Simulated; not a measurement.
# Sb2C3: from a guess to a relaxed structure

Where does this trial cell of Sb2C3 go when cell and atoms are let free?

Computed with an electronic-structure code (DFT PBE, scalar-relativistic, plane waves, PAW, unless a step's input says otherwise).

## (1) The structure to begin with

It takes space group R-3c (No. 167, trigonal). The conventional cell has a = 5.329 Å, b = 5.329 Å, c = 14.246 Å, α = 90.00°, β = 90.00°, γ = 120.00°. Sb (site symmetry 3) is surrounded by 6 C at 2.10 to 2.13 Å. C (site symmetry 2) has 4 Sb at 2.10 to 2.13 Å as nearest neighbours.

As a file:

```cif
data_structure
_symmetry_space_group_name_H-M 'P 1'
_symmetry_Int_Tables_number 1
_cell_length_a 5.6583
_cell_length_b 5.6583
_cell_length_c 5.6583
_cell_angle_alpha 56.187
_cell_angle_beta 56.187
_cell_angle_gamma 56.187
_cell_volume 116.79
loop_
_atom_site_label
_atom_site_type_symbol
_atom_site_fract_x
_atom_site_fract_y
_atom_site_fract_z
_atom_site_occupancy
Sb1 Sb 0.35184 0.35184 0.35184 1
Sb2 Sb 0.14816 0.14816 0.14816 1
Sb3 Sb 0.85184 0.85184 0.85184 1
Sb4 Sb 0.64816 0.64816 0.64816 1
C1 C 0.03569 0.75000 0.46431 1
C2 C 0.46431 0.03569 0.75000 1
C3 C 0.75000 0.46431 0.03569 1
C4 C 0.25000 0.53569 0.96431 1
C5 C 0.53569 0.96431 0.25000 1
C6 C 0.96431 0.25000 0.53569 1
```

A structure generator made this guess: 4-, 6-connected net, elements by coordination (R-3c, No. 167). Lengths come from tabulated atomic sizes and are only a guess.

## (2) Probe: one point on a coarse mesh

Input file input.yaml:

```yaml
crystal:
  lattice:
    - [2.66455818, 1.53838338, 4.74869228]
    - [-2.66455818, 1.53838338, 4.74869228]
    - [0.0, -3.07676677, 4.74869228]
  atoms:
    - { symbol: Sb, position: [0.35184333, 0.35184333, 0.35184333] }
    - { symbol: Sb, position: [0.14815667, 0.14815667, 0.14815667] }
    - { symbol: Sb, position: [0.85184333, 0.85184333, 0.85184333] }
    - { symbol: Sb, position: [0.64815667, 0.64815667, 0.64815667] }
    - { symbol: C, position: [0.03568922, 0.75, 0.46431078] }
    - { symbol: C, position: [0.46431078, 0.03568922, 0.75] }
    - { symbol: C, position: [0.75, 0.46431078, 0.03568922] }
    - { symbol: C, position: [0.25, 0.53568922, 0.96431078] }
    - { symbol: C, position: [0.53568922, 0.96431078, 0.25] }
    - { symbol: C, position: [0.96431078, 0.25, 0.53568922] }
basis:
  ecutwfc: 420
kpoints:
  mp_grid: { grid: [6, 6, 6] }
hamiltonian:
  xc: pbe
scf:
  occupations: { method: gaussian, width: 0.1 }
  lower_state_search: "off"
output:
  forces: true
  stress: true
  eigenvalues: true
```

On the command line:

```
dft run input.yaml --threads 1 --pin off --max-ram 2560MiB --backend cpu --events-out ev --progress --plain --runs-dir out
```

The log of the run, cut to the lines that bear on the results:

```text
[...]
SCF converged after 7 iterations
Free energy (F): -27421.125190 eV
[...]
E sigma→0 (E₀):  -27421.109960 eV
Entropy (-TS):   -0.030459 eV (-3.046 meV/atom)
Fermi energy:    14.539017 eV
[...]
--- Forces (eV/Å), atoms counted from 1 ---
  atom   1  Sb    -0.00000000    -0.00000000     3.64514580
  atom   2  Sb    -0.00000000     0.00000000    -3.64514580
  atom   3  Sb     0.00000000    -0.00000000     3.64514580
  atom   4  Sb     0.00000000     0.00000000    -3.64514580
  atom   5  C      0.86188993     1.49283715     0.00000000
  atom   6  C     -1.72377986    -0.00000000     0.00000000
  atom   7  C      0.86188993    -1.49283715    -0.00000000
  atom   8  C     -0.86188993     1.49283715     0.00000000
[...]
--- Stress (GPa, compression-positive) ---
       41.555650      -0.000000      -0.000000
        0.000000      41.555650      -0.000000
        0.000000      -0.000000      55.030414
  P = ⅓ Tr σ = 46.0472 GPa (460.472 kbar)
--- Band table (eV; the first three rows and the last of 32) ---
[...]
```

Run time: 23 s. Hardware: 1 thread of AMD EPYC (Zen 3), shared host; peak memory 0.47 GiB.

Read-out: pressure 46.0 GPa, largest force 3.65 eV/Å, gap on this mesh none (metal). A cheap, loose relaxation comes first.

(Part 1 of 4 ends here.)
